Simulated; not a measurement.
**SiNi3: a test of stability by relaxation**

Aim: for SiNi3, break the symmetry and see whether a relaxation comes back.

Computed with an electronic-structure code (DFT PBEsol, scalar-relativistic, plane waves, PAW, unless a step's input says otherwise).

3 further runs of the same task are left out: 3 set aside as unsound or not needed. Runs told in other sessions of the task aren't counted.

### 1 Starting point

Symmetry: Pm-3m, No. 221, cubic system. Conventional cell: a = 3.461 Å, b = 3.461 Å, c = 3.461 Å, α = 90.00°, β = 90.00°, γ = 90.00°. Around Si (site symmetry m-3m) lie 12 Ni at 2.45 Å. Around Ni (site symmetry 4/mmm) lie 4 Si at 2.45 Å and 8 Ni at 2.45 Å.

As a file:

```xyz
8
Lattice="-3.4612 0.0000 -3.4612 0.0000 -3.4612 -3.4612 -3.4612 -3.4612 0.0000" Properties=species:S:1:pos:R:3 pbc="T T T"
Si   -3.4612   -3.4612   -3.4612
Si    0.0000    0.0000    0.0000
Ni    0.0000   -1.7306   -1.7306
Ni   -3.4612   -1.7306   -1.7306
Ni   -1.7306   -3.4612   -1.7306
Ni   -1.7306    0.0000   -1.7306
Ni   -1.7306   -1.7306    0.0000
Ni   -1.7306   -1.7306   -3.4612
```

It is built from the cell relaxed beforehand with the same method (10.37 Å³/atom).

### 2 The reference: the undisturbed cell on the scan's mesh

input.yaml

```yaml
crystal:
  lattice:
    - [-3.4612457518, 0.0, -3.4612457518]
    - [0.0, -3.4612457518, -3.4612457518]
    - [-3.4612457518, -3.4612457518, 0.0]
  atoms:
    - { symbol: Si, position: [0.5, 0.5, 0.5] }
    - { symbol: Si, position: [0.0, 0.0, 0.0] }
    - { symbol: Ni, position: [0.0, 0.5, 0.0] }
    - { symbol: Ni, position: [0.5, 0.0, 0.5] }
    - { symbol: Ni, position: [0.0, 0.5, 0.5] }
    - { symbol: Ni, position: [0.5, 0.0, 0.0] }
    - { symbol: Ni, position: [0.0, 0.0, 0.5] }
    - { symbol: Ni, position: [0.5, 0.5, 0.0] }
basis:
  ecutwfc: 420
kpoints:
  mp_grid: { grid: [8, 8, 8] }
hamiltonian:
  xc: pbesol
scf:
  occupations: { method: gaussian, width: 0.15 }
output:
  forces: true
  stress: true
  eigenvalues: true
```

Run with:

```sh
dft run input.yaml --threads 2 --pin off --max-ram 5120MiB --backend cpu --events-out ev --progress --plain --runs-dir out
```

Log (excerpt; [...] marks lines left out):

```text
Warning: RAYON_NUM_THREADS=2 ignored (pool sized by the plan → 2); use --threads N
[...]
Pseudopotentials: kind: paw
Pseudopotential: Si, paw, valence charge 4, recommended cutoff 420 eV (normal), Si.paw
Pseudopotential: Ni, paw, valence charge 18, recommended cutoff 420 eV (normal), Ni.paw
Functional definition: PBEsol
[...]
Crystal: 8 atoms, lattice volume = 82.933 Å³
Basis set: ecut = 420 eV, 1639 PW (Γ), exchange–correlation on 72×72×72 points (8 copies of the dense FFT grid, shifted against one another)
Bands: 70, of which v1, the nominal top of the filled ones, is band 58 counted from 1 (57 counted from 0)
Symmetry: 96 space group operations
Space group: Pm-3m (ITA 221), of the structure as read, at distance tolerance 4.4e-5 Å
k-points: 29 of 512
[...]
SCF iter   1: F=—  HF=-36077.125222 eV  |F-HF|=—  |Δ(HF+E_count)|=         —  Δρ=2.16e-2  dr2=1.96e-1  ethr=1.77e-3  ⟨swp⟩=5.1  Hψ=6962  notcnv=0  defer=4
[...]
SCF iter   7: F=-36077.083998 eV  HF=-36077.083998 eV  |F-HF|=9.76e-9  |Δ(HF+E_count)|=   5.24e-8  Δρ=6.56e-6  dr2=2.18e-8  ethr=8.62e-11  ⟨swp⟩=9.3  Hψ=9001  notcnv=0
[...]
SCF converged after 7 iterations
Free energy (F): -36077.083998 eV
[...]
E sigma→0 (E₀):  -36077.062172 eV
Entropy (-TS):   -0.043653 eV (-5.457 meV/atom)
Fermi energy:    18.225349 eV
[...]
--- Forces (eV/Å), atoms counted from 1 ---
  atom   1  Si     0.00000000    -0.00000000    -0.00000000
  atom   2  Si     0.00000000    -0.00000000    -0.00000000
  atom   3  Ni    -0.00000000     0.00000000     0.00000000
  atom   4  Ni    -0.00000000     0.00000000    -0.00000000
  atom   5  Ni    -0.00000000     0.00000000     0.00000000
  atom   6  Ni    -0.00000000     0.00000000     0.00000000
  atom   7  Ni    -0.00000000     0.00000000    -0.00000000
  atom   8  Ni    -0.00000000    -0.00000000    -0.00000000
[...]
--- Stress (GPa, compression-positive) ---
       -0.019953       0.000000      -0.000000
       -0.000000      -0.019953       0.000000
       -0.000000       0.000000      -0.019953
  P = ⅓ Tr σ = -0.0200 GPa (-0.200 kbar)
--- Band table (eV; the first three rows and the last of 29) ---
[...]
```

It took 5 s on 2 threads of AMD EPYC 7R43 (Zen 3), shared host; peak memory 0.52 GiB.

The cell is repeated 2 times, 8 atoms in all. Reference values: F = -36077.0840 eV; pressure -0.02 GPa; largest force 0.000 eV/Å; gap on the mesh none (metal).

### 3 The disturbance

All atoms moved at random, sigma 0.05 Å a component. Displacements in the unstrained cell, with the mean shift removed:

```tsv
atom	ux (Å)	uy (Å)	uz (Å)
Si1	-0.041	-0.022	0.026
Si2	0.040	0.001	0.055
Ni3	0.016	-0.081	0.014
Ni4	0.061	0.039	0.060
Ni5	-0.116	0.020	-0.065
Ni6	-0.025	-0.035	-0.029
Ni7	0.023	0.069	-0.081
Ni8	0.042	0.010	0.021
```

### 4 Single point of the disturbed structure

input.yaml

```yaml
crystal:
  lattice:
    - [-3.4612457518, 0.0, -3.4612457518]
    - [0.0, -3.4612457518, -3.4612457518]
    - [-3.4612457518, -3.4612457518, 0.0]
  atoms:
    - { symbol: Si, position: [0.4991005136, 0.4934821804, 0.512791528] }
    - { symbol: Si, position: [-0.013662094, -0.0022326988, 0.0020240686] }
    - { symbol: Ni, position: [-0.0160221821, 0.5119991617, 0.0114568402] }
    - { symbol: Ni, position: [0.4880634668, -0.0053628781, 0.4941985861] }
    - { symbol: Ni, position: [0.0291153056, 0.4897735137, 0.5044030476] }
    - { symbol: Ni, position: [0.5027183947, 0.0056067948, 0.0044449385] }
    - { symbol: Ni, position: [0.0183495517, 0.0051097561, 0.4750794039] }
    - { symbol: Ni, position: [0.4923370436, 0.5016241703, -0.0043984129] }
basis:
  ecutwfc: 420
kpoints:
  mp_grid: { grid: [8, 8, 8] }
hamiltonian:
  xc: pbesol
scf:
  occupations: { method: gaussian, width: 0.15 }
output:
  forces: true
  stress: true
  eigenvalues: true
```

Run with:

```sh
dft run input.yaml --threads 2 --pin off --max-ram 5120MiB --backend cpu --events-out ev --progress --plain --runs-dir out
```

Log (excerpt; [...] marks lines left out):

```text
Warning: RAYON_NUM_THREADS=2 ignored (pool sized by the plan → 2); use --threads N
[...]
Pseudopotentials: kind: paw
Pseudopotential: Si, paw, valence charge 4, recommended cutoff 420 eV (normal), Si.paw
Pseudopotential: Ni, paw, valence charge 18, recommended cutoff 420 eV (normal), Ni.paw
Functional definition: PBEsol
[...]
Crystal: 8 atoms, lattice volume = 82.933 Å³
Basis set: ecut = 420 eV, 1639 PW (Γ), exchange–correlation on 72×72×72 points (8 copies of the dense FFT grid, shifted against one another)
Bands: 70, of which v1, the nominal top of the filled ones, is band 58 counted from 1 (57 counted from 0)
Symmetry: 1 space group operations
Space group: P1 (ITA 1), of the structure as read, at distance tolerance 4.4e-5 Å
k-points: 260 of 512 (time reversal used)
[...]
SCF converged after 8 iterations
Free energy (F): -36076.768621 eV
[...]
E sigma→0 (E₀):  -36076.746626 eV
Entropy (-TS):   -0.043990 eV (-5.499 meV/atom)
Fermi energy:    18.222795 eV
[...]
--- Forces (eV/Å), atoms counted from 1 ---
  atom   1  Si    -0.07273224     0.33617700    -0.12444504
  atom   2  Si    -0.24193536    -0.08480854    -0.45014899
  atom   3  Ni     0.04195811     0.35743332    -0.05474606
  atom   4  Ni    -1.68360686    -0.15289002    -0.77276869
  atom   5  Ni     0.81962970    -0.66212747     0.64196790
  atom   6  Ni     1.10865836     1.14460139     0.08114614
  atom   7  Ni     0.37077886    -0.74385775     1.41279006
  atom   8  Ni    -0.34274682    -0.19453096    -0.73380869
[...]
--- Stress (GPa, compression-positive) ---
        2.219026      -0.125894       0.523554
       -0.125895       2.165676       0.061156
        0.523553       0.061156       2.108661
  P = ⅓ Tr σ = 2.1645 GPa (21.645 kbar)
--- Band table (eV; the first three rows and the last of 260) ---
[...]
```

Run time: 85 s. Hardware: 2 threads of AMD EPYC 7R43 (Zen 3), shared host; peak memory 1.3 GiB.

(Continued in part 2 of 2.)
